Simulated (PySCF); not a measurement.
**FrF: changing the method**

Aim: see what other levels and later steps give for FrF.

Computed with PySCF 2.14.0. Level: method and basis as typed in the scripts.

2 further runs of the same task are left out: 1 for a known fault of the program, 1 that didn't finish.

## (1) Where the work starts

FrF: 2 atoms, charge 0, spin multiplicity 1.

Bond lengths: Fr1–F2 2.623 Å.

## (2) The run that the others are compared with

File input.py:

```python
from pyscf import gto, dft

mol = gto.M(
    atom='Fr 0 0 0; F 0 0 2.623',
    basis='jorge-dzp-dkh',
    charge=0,
    spin=0,
    verbose=4,
)
mf = dft.UKS(mol, xc='m062x')
mf = mf.sfx2c1e()
mf.kernel()
mf.dip_moment()
print('orbital energies (hartree):', [e[max(0, n-3):n+3].round(4) for e, n in zip(mf.mo_energy, mol.nelec)])
```

Launch:

```
> OMP_NUM_THREADS=1 python input.py
```

Output:

```text
PySCF version 2.14.0

[INPUT] verbose = 4
[INPUT] num. atoms = 2
[INPUT] num. electrons = 96
[INPUT] charge = 0
[INPUT] spin (= nelec alpha-beta = 2S) = 0
[INPUT] symmetry False subgroup None
[INPUT] Mole.unit = angstrom
[INPUT] Symbol           X                Y                Z      unit          X                Y                Z       unit  Magmom
[INPUT]  1 Fr     0.000000000000   0.000000000000   0.000000000000 AA    0.000000000000   0.000000000000   0.000000000000 Bohr   0.0
[INPUT]  2 F      0.000000000000   0.000000000000   2.623000000000 AA    0.000000000000   0.000000000000   4.956751624734 Bohr   0.0

nuclear repulsion = 157.966357663119
number of shells = 28
number of NR pGTOs = 174
number of NR cGTOs = 72
basis = jorge-dzp-dkh
ecp = {}

******** <class 'pyscf.x2c.sfx2c1e.sfX2C1eUKS'> ********
method = sfX2C1eUKS
initial guess = minao
damping factor = 0
level_shift factor = 0
DIIS = <class 'pyscf.scf.diis.CDIIS'>
diis_start_cycle = 1
diis_space = 8
diis_damp = 0
SCF conv_tol = 1e-09
SCF conv_tol_grad = None
SCF max_cycles = 50
direct_scf = True
direct_scf_tol = 1e-13
number electrons alpha = 48  beta = 48
XC library pyscf.dft.libxc version 7.0.0
    S. Lehtola, C. Steigemann, M. J.T. Oliveira, and M. A.L. Marques.,  SoftwareX 7, 1–5 (2018)
XC functionals = m062x
    Y. Zhao and D. G. Truhlar.,  Theor. Chem. Acc. 120, 215 (2008)
    Y. Zhao and D. G. Truhlar.,  Theor. Chem. Acc. 120, 215 (2008)
radial grids:
    Treutler-Ahlrichs [JCP 102, 346 (1995); DOI:10.1063/1.469408] (M4) radial grids

becke partition: Becke, JCP 88, 2547 (1988); DOI:10.1063/1.454033
pruning grids: <function nwchem_prune>
grids dens level: 3
symmetrized grids: False
atomic radii adjust function: <function treutler_atomic_radii_adjust>
small_rho_cutoff = 0

******** <class 'pyscf.x2c.sfx2c1e.SpinFreeX2CHelper'> ********
approx = 1e
xuncontract = 1
Set gradient conv threshold to 3.16228e-05
tot grids = 40504
init E= -24339.9765006726
[... the frontier-level lines of each cycle are left out ...]
cycle= 1 E= -24351.6233357401  delta_E= -11.6  |g|= 0.761  |ddm|= 1.47
cycle= 2 E= -24351.1754835335  delta_E= 0.448  |g|= 1.19  |ddm|= 1.74
cycle= 3 E= -24351.7505580902  delta_E= -0.575  |g|= 0.181  |ddm|= 1.45
cycle= 4 E= -24351.7635337182  delta_E= -0.013  |g|= 0.0181  |ddm|= 0.224
cycle= 5 E= -24351.7638915816  delta_E= -0.000358  |g|= 0.00522  |ddm|= 0.0648
cycle= 6 E= -24351.7639249019  delta_E= -3.33e-05  |g|= 0.00177  |ddm|= 0.0173
cycle= 7 E= -24351.7639288081  delta_E= -3.91e-06  |g|= 0.000204  |ddm|= 0.0067
cycle= 8 E= -24351.7639289746  delta_E= -1.66e-07  |g|= 3.86e-05  |ddm|= 0.00176
cycle= 9 E= -24351.763928977  delta_E= -2.48e-09  |g|= 5.53e-06  |ddm|= 0.000267
cycle= 10 E= -24351.7639289771  delta_E= -5.09e-11  |g|= 2.08e-06  |ddm|= 2.34e-05
Extra cycle  E= -24351.7639289771  delta_E= -7.28e-12  |g|= 1.42e-06  |ddm|= 6e-06
converged SCF energy = -24351.7639289771  <S^2> = 8.31335e-12  2S+1 = 1
Dipole moment(X, Y, Z, Debye): -0.00000, -0.00000, -9.46009
orbital energies (hartree): [array([-0.2534, -0.2534, -0.2519, -0.0196,  0.1355,  0.1355]), array([-0.2534, -0.2534, -0.2519, -0.0196,  0.1355,  0.1355])]
```

It took 10 s on 1 thread of Intel Xeon Platinum 8488C, shared host.

Base result: E(SCF) = -24351.763929 Eh, 10 cycles, μ = 9.46 D.

The bond length is a typed value, not an optimised one.

## (3) 0.5*hf+0.5*b88,lyp

Edit 1 changes functional: m062x → 0.5*hf+0.5*b88,lyp.

Edit input.py of step 2 so:

```diff
@@ -9,3 +9,3 @@
 )
-mf = dft.UKS(mol, xc='m062x')
+mf = dft.UKS(mol, xc='0.5*hf+0.5*b88,lyp')
 mf = mf.sfx2c1e()
```

Launch:

```
> OMP_NUM_THREADS=1 python input.py
```

Output:

```text
[... 37 set-up lines left out, the same as in an earlier log ...]
XC functionals = 0.5*hf+0.5*b88,lyp
    A. D. Becke.,  Phys. Rev. A 38, 3098 (1988)
    C. Lee, W. Yang, and R. G. Parr.,  Phys. Rev. B 37, 785 (1988)
    B. Miehlich, A. Savin, H. Stoll, and H. Preuss.,  Chem. Phys. Lett. 157, 200 (1989)
[... 15 set-up lines left out, the same as in an earlier log ...]
init E= -24337.7331580955
[... the frontier-level lines of each cycle are left out ...]
cycle= 1 E= -24349.4037897661  delta_E= -11.7  |g|= 0.703  |ddm|= 1.46
cycle= 2 E= -24348.6220766693  delta_E= 0.782  |g|= 1.44  |ddm|= 2.09
cycle= 3 E= -24349.5416343531  delta_E= -0.92  |g|= 0.147  |ddm|= 1.88
cycle= 4 E= -24349.5513208989  delta_E= -0.00969  |g|= 0.0189  |ddm|= 0.243
cycle= 5 E= -24349.5516005668  delta_E= -0.00028  |g|= 0.00507  |ddm|= 0.0654
cycle= 6 E= -24349.5516225576  delta_E= -2.2e-05  |g|= 0.00153  |ddm|= 0.0136
cycle= 7 E= -24349.5516247145  delta_E= -2.16e-06  |g|= 0.00017  |ddm|= 0.00498
cycle= 8 E= -24349.5516247912  delta_E= -7.66e-08  |g|= 3.52e-05  |ddm|= 0.0011
cycle= 9 E= -24349.5516247946  delta_E= -3.41e-09  |g|= 4.08e-06  |ddm|= 0.000282
cycle= 10 E= -24349.5516247946  delta_E= -3.64e-12  |g|= 1.66e-06  |ddm|= 1.18e-05
Extra cycle  E= -24349.5516247946  delta_E= -1.46e-11  |g|= 9.29e-07  |ddm|= 3.31e-06
converged SCF energy = -24349.5516247946  <S^2> = 4.789058e-12  2S+1 = 1
Dipole moment(X, Y, Z, Debye): -0.00000, -0.00000, -9.39489
orbital energies (hartree): [array([-0.2507, -0.2507, -0.2484, -0.0116,  0.1339,  0.1339]), array([-0.2507, -0.2507, -0.2484, -0.0116,  0.1339,  0.1339])]
```

It took 7.1 s on 1 thread of Intel Xeon Platinum 8488C, shared host.

This run: E(SCF) = -24349.551625 Eh, 10 cycles, μ = 9.39 D.

## (4) B3lyp

Edit 2 changes functional: m062x → b3lyp.

Edit input.py of step 2 so:

```diff
@@ -9,3 +9,3 @@
 )
-mf = dft.UKS(mol, xc='m062x')
+mf = dft.UKS(mol, xc='b3lyp')
 mf = mf.sfx2c1e()
```

Launch:

```
> OMP_NUM_THREADS=1 python input.py
```

Output:

```text
[... 37 set-up lines left out, the same as in an earlier log ...]
XC functionals = b3lyp
    P. J. Stephens, F. J. Devlin, C. F. Chabalowski, and M. J. Frisch.,  J. Phys. Chem. 98, 11623 (1994)
[... 15 set-up lines left out, the same as in an earlier log ...]
init E= -24338.4157248626
[... the frontier-level lines of each cycle are left out ...]
cycle= 1 E= -24349.8321009642  delta_E= -11.4  |g|= 0.811  |ddm|= 1.47
cycle= 2 E= -24344.9723244967  delta_E= 4.86  |g|= 2.98  |ddm|= 3.15
cycle= 3 E= -24349.9975953394  delta_E= -5.03  |g|= 0.119  |ddm|= 3.05
cycle= 4 E= -24350.0058496516  delta_E= -0.00825  |g|= 0.0601  |ddm|= 0.54
cycle= 5 E= -24350.0073102035  delta_E= -0.00146  |g|= 0.00828  |ddm|= 0.137
cycle= 6 E= -24350.0073523846  delta_E= -4.22e-05  |g|= 0.00131  |ddm|= 0.0171
cycle= 7 E= -24350.007353419  delta_E= -1.03e-06  |g|= 0.000234  |ddm|= 0.00332
cycle= 8 E= -24350.0073534457  delta_E= -2.67e-08  |g|= 1.06e-05  |ddm|= 0.000384
cycle= 9 E= -24350.0073534459  delta_E= -1.09e-10  |g|= 3.23e-06  |ddm|= 4.43e-05
Extra cycle  E= -24350.0073534459  delta_E= -7.28e-12  |g|= 4.49e-06  |ddm|= 8.19e-06
converged SCF energy = -24350.0073534459  <S^2> = 1.6271429e-12  2S+1 = 1
Dipole moment(X, Y, Z, Debye): -0.00000, -0.00000, -8.90169
orbital energies (hartree): [array([-0.1702, -0.1702, -0.17  , -0.0305,  0.0965,  0.0965]), array([-0.1702, -0.1702, -0.17  , -0.0305,  0.0965,  0.0965])]
```

It took 6.4 s on 1 thread of Intel Xeon Platinum 8488C, shared host.

Result: E(SCF) = -24350.007353 Eh, 9 cycles, μ = 8.90 D.

## (5) MP2 (UHF)

Edit 3 changes step after the SCF: none → mp2; SCF type: UKS → UHF; functional: m062x → none (Hartree–Fock); frozen orbitals: none → 35.

Edit input.py of step 2 so:

```diff
@@ -1,2 +1,2 @@
-from pyscf import gto, dft
+from pyscf import gto, scf, mp
 
@@ -9,5 +9,6 @@
 )
-mf = dft.UKS(mol, xc='m062x')
+mf = scf.UHF(mol)
 mf = mf.sfx2c1e()
 mf.kernel()
+mp.MP2(mf, frozen=35).kernel()
 mf.dip_moment()
```

Launch:

```
> OMP_NUM_THREADS=1 python input.py
```

Output:

```text
[... 20 set-up lines left out, the same as in an earlier log ...]
******** <class 'pyscf.x2c.sfx2c1e.sfX2C1eUHF'> ********
method = sfX2C1eUHF
[... 18 set-up lines left out, the same as in an earlier log ...]
init E= -24330.9198257159
[... the frontier-level lines of each cycle are left out ...]
cycle= 1 E= -24343.0011679412  delta_E= -12.1  |g|= 0.574  |ddm|= 1.54
cycle= 2 E= -24343.0700611579  delta_E= -0.0689  |g|= 0.377  |ddm|= 0.843
cycle= 3 E= -24343.1149015331  delta_E= -0.0448  |g|= 0.0228  |ddm|= 0.245
cycle= 4 E= -24343.1151326675  delta_E= -0.000231  |g|= 0.00375  |ddm|= 0.0462
cycle= 5 E= -24343.1151438443  delta_E= -1.12e-05  |g|= 0.000763  |ddm|= 0.0145
cycle= 6 E= -24343.1151445104  delta_E= -6.66e-07  |g|= 0.000195  |ddm|= 0.00355
cycle= 7 E= -24343.1151445705  delta_E= -6.01e-08  |g|= 7.18e-05  |ddm|= 0.000689
cycle= 8 E= -24343.1151445786  delta_E= -8.11e-09  |g|= 2.2e-05  |ddm|= 0.000202
cycle= 9 E= -24343.1151445795  delta_E= -8.33e-10  |g|= 4.47e-06  |ddm|= 7.29e-05
Extra cycle  E= -24343.1151445795  delta_E= -2.55e-11  |g|= 2.33e-06  |ddm|= 7.34e-06
converged SCF energy = -24343.1151445795  <S^2> = 2.327738e-11  2S+1 = 1

******** <class 'pyscf.mp.ump2.UMP2'> ********
nocc = (np.int64(13), np.int64(13)), nmo = (37, 37)
frozen orbitals 35
E(UMP2) = -24343.36013064  E_corr = -0.244986060483287
E(SCS-UMP2) = -24343.3488608311  E_corr = -0.233716251570714
E_corr(same-spin) = -0.0695388703952667
E_corr(oppo-spin) = -0.175447190088021
Dipole moment(X, Y, Z, Debye): -0.00000, -0.00000, -9.86390
orbital energies (hartree): [array([-0.371 , -0.371 , -0.364 ,  0.0268,  0.2166,  0.2166]), array([-0.371 , -0.371 , -0.364 ,  0.0268,  0.2166,  0.2166])]
```

It took 3.3 s on 1 thread of Intel Xeon Platinum 8488C, shared host.

Outcome: E(SCF) = -24343.115145 Eh, 9 cycles, E(MP2) − E(SCF) = -0.24499 Eh, μ = 9.86 D (of the SCF density).

## (6) X3lyp

Edit 4 changes functional: m062x → x3lyp.

Edit input.py of step 2 so:

```diff
@@ -9,3 +9,3 @@
 )
-mf = dft.UKS(mol, xc='m062x')
+mf = dft.UKS(mol, xc='x3lyp')
 mf = mf.sfx2c1e()
```

Launch:

```
> OMP_NUM_THREADS=1 python input.py
```

Output:

```text
[... 37 set-up lines left out, the same as in an earlier log ...]
XC functionals = x3lyp
    X. Xu and W. A. Goddard.,  Proc. Natl. Acad. Sci. U. S. A. 101, 2673 (2004)
[... 15 set-up lines left out, the same as in an earlier log ...]
init E= -24338.0541469729
[... the frontier-level lines of each cycle are left out ...]
cycle= 1 E= -24349.4839063794  delta_E= -11.4  |g|= 0.803  |ddm|= 1.46
cycle= 2 E= -24345.0184448318  delta_E= 4.47  |g|= 2.87  |ddm|=  3.1
cycle= 3 E= -24349.6464026245  delta_E= -4.63  |g|= 0.123  |ddm|=    3
cycle= 4 E= -24349.6553386102  delta_E= -0.00894  |g|= 0.058  |ddm|= 0.523
cycle= 5 E= -24349.6566551012  delta_E= -0.00132  |g|= 0.00859  |ddm|= 0.132
cycle= 6 E= -24349.6566969914  delta_E= -4.19e-05  |g|= 0.00136  |ddm|= 0.0161
cycle= 7 E= -24349.6566979859  delta_E= -9.95e-07  |g|= 0.000223  |ddm|= 0.00304
cycle= 8 E= -24349.6566980133  delta_E= -2.73e-08  |g|= 1.12e-05  |ddm|= 0.000416
cycle= 9 E= -24349.6566980135  delta_E= -2.04e-10  |g|= 3.5e-06  |ddm|= 5.04e-05
Extra cycle  E= -24349.6566980135  delta_E= 7.28e-12  |g|= 4.86e-06  |ddm|= 9.45e-06
converged SCF energy = -24349.6566980135  <S^2> = 1.8900437e-12  2S+1 = 1
Dipole moment(X, Y, Z, Debye): -0.00000, -0.00000, -8.92672
orbital energies (hartree): [array([-0.1733, -0.1733, -0.173 , -0.029 ,  0.0993,  0.0993]), array([-0.1733, -0.1733, -0.173 , -0.029 ,  0.0993,  0.0993])]
```

Run time: 6.5 s. Hardware: 1 thread of Intel Xeon Platinum 8488C, shared host.

This run: E(SCF) = -24349.656698 Eh, 9 cycles, μ = 8.93 D.

## (7) Side by side

```csv
run,E(SCF) (hartree),from base (eV),cycles,gap (eV),SCF dipole (D),after the SCF
base,-24351.763929,0,10,6.32,9.46,n/a
"0.5*hf+0.5*b88,lyp",-24349.551625,not comparable,10,6.44,9.39,n/a
b3lyp,-24350.007353,not comparable,9,3.80,8.90,n/a
MP2 (UHF),-24343.115145,not comparable,9,10.63,9.86,"MP2 correlation -6.666 eV, core frozen"
x3lyp,-24349.656698,not comparable,9,3.92,8.93,n/a
```

Wall time on 1 thread of Intel Xeon Platinum 8488C, shared host, start-up included: base 10 s; 0.5*hf+0.5*b88,lyp 7.1 s; b3lyp 6.4 s; MP2 (UHF) 3.3 s; x3lyp 6.5 s.

The gap between the frontier levels is 3.8 eV with b3lyp (20 % exact exchange) and 6.3 eV with m062x (54 %): exact exchange opens it. A lower total energy from another functional means nothing by itself.
